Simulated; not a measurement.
# CSO (R3m): G0W0 quasiparticle calculation in Python

How far does GW move the levels of CSO (R3m)? Aim: a G0W0 quasiparticle calculation, for CSO (R3m), run from a script.

Program: the Python package of the program. Level of theory: G0W0 on DFT PBEsol, plane waves, PAW. These are calculated values, not measurements.

## (1) Starting point

The structure is trigonal, space group R3m (No. 160). The conventional cell has a = 6.588 Å, b = 6.588 Å, c = 6.071 Å, α = 90.00°, β = 90.00°, γ = 120.00°. C (site symmetry 3m) is surrounded by 1 O at 1.18 Å. Around S (site symmetry 3m) lie 1 C at 1.56 Å. Around O (site symmetry 3m) lie 1 C at 1.18 Å.

No structure file is read: the coordinates are typed or built in the script.

## (2) The script

The input, run_gw.py:

```python
# -*- coding: utf-8 -*-
"""One-shot GW for CSO."""

import dft as az


def main():
    lattice = az.Lattice.of(
        [3.293989, 1.901785, 2.02352],
        [-3.293989, 1.901785, 2.02352],
        [0.0, -3.803571, 2.02352],
    )
    sites = [
        ("C", [0.797703, 0.797703, 0.797703]),
        ("S", [0.541004, 0.541004, 0.541004]),
        ("O", [0.991493, 0.991493, 0.991493]),
    ]
    structure = az.Crystal(lattice=lattice)
    for symbol, position in sites:
        structure = structure.atom(symbol, position)

    setup = (
        structure.calculation()
        .functional("PBEsol")
        .kpoints(3)
        .occupations("fixed")
        .gw(empty_bands=100, screening_cutoff=100, quasiparticle_bands=("v1", "c1"))
    )
    events = []
    out = setup.session().plan().execute(on_event=events.append, runs_dir="gw_run")
    gw = next(e["data"] for e in events if e["event"] == "gw_qp")
    top = gw["frontier_bands"]["highest_filled_band"]
    for qp in gw["qp"]:
        if qp["ik"] == 0:
            print("band", qp["band"], "shift", round(qp["e_qp_ev"] - qp["eps_ks_ev"], 3), "eV, Z =", round(qp["z"], 3))
    for key, label in (("eps_ks_ev", "Kohn-Sham"), ("e_qp_ev", "G0W0")):
        filled = max(qp[key] for qp in gw["qp"] if qp["band"] <= top)
        empty = min(qp[key] for qp in gw["qp"] if qp["band"] > top)
        print(f"{label} gap on the mesh: {empty - filled:.3f} eV")
    print("static dielectric eigenvalues (RPA, this mesh):", [round(e, 3) for e in gw["screening"][0]["eps_tensor_eigenvalues"]])


if __name__ == "__main__":
    main()
```

## (3) The calls as engine input

The package turns the script's settings into the engine's input:

```yaml
crystal:
  lattice:
    - [3.293989, 1.901785, 2.02352]
    - [-3.293989, 1.901785, 2.02352]
    - [0.0, -3.803571, 2.02352]
  atoms:
    - { symbol: C, position: [0.797703, 0.797703, 0.797703] }
    - { symbol: S, position: [0.541004, 0.541004, 0.541004] }
    - { symbol: O, position: [0.991493, 0.991493, 0.991493] }
kpoints:
  mp_grid:
    grid: [3, 3, 3]
hamiltonian:
  xc: pbesol
scf:
  occupations:
    method: fixed
gw:
  n_empty_bands: 100
  ecut_chi: 100.0
  qp_bands: [v1, c1]
```

## (4) The run

Run with:

```sh
$ python run_gw.py
```

Log:

```text
DeckWarning: basis.ecutwfc = 420 eV, auto-derived from the records' recommended cutoffs: set by C (normal level)
band 8 shift -1.783 eV, Z = 0.813
band 9 shift 2.386 eV, Z = 0.821
Kohn-Sham gap on the mesh: 4.982 eV
G0W0 gap on the mesh: 9.121 eV
static dielectric eigenvalues (RPA, this mesh): [1.778, 1.778, 2.645]
```

(Warnings from the package without file and line.)

Wall time 14 s (1 thread of Arm Neoverse V2, shared host); peak memory 0.38 GiB.

Lines on the test bed's own set-up are left out of the output.

A comment line of the script is reworded here; the code is as run.

## (5) What the engine kept of the run

The report of the run holds:

```csv
item,value
SCF cycles in all,7
k-points solved,6
plane waves,1453
bands,12
valence electrons,16
free energy (eV),-1691.27767
Fermi level (eV),-1.809
"lowest empty less highest filled level on the mesh, by band count (eV)",4.982
```

## (6) What came out

```
                    quantity                              value
free energy of the DFT start  -1691.2777 eV (-563.7592 eV/atom)
       gap on the mesh (DFT)                            4.98 eV
           quasiparticle gap                           9.121 eV
```

On the mesh the gap is 4.98 eV; the true edges may lie between its points. What to keep in mind:
- The k-point mesh is coarse, and energy and stress weren't tested for convergence.
- This cell is a computed structure, which may not be the phase found in nature.
- Mesh, empty bands and screening cutoff are small, so the quasiparticle gap isn't converged, and it is read on the mesh points alone.
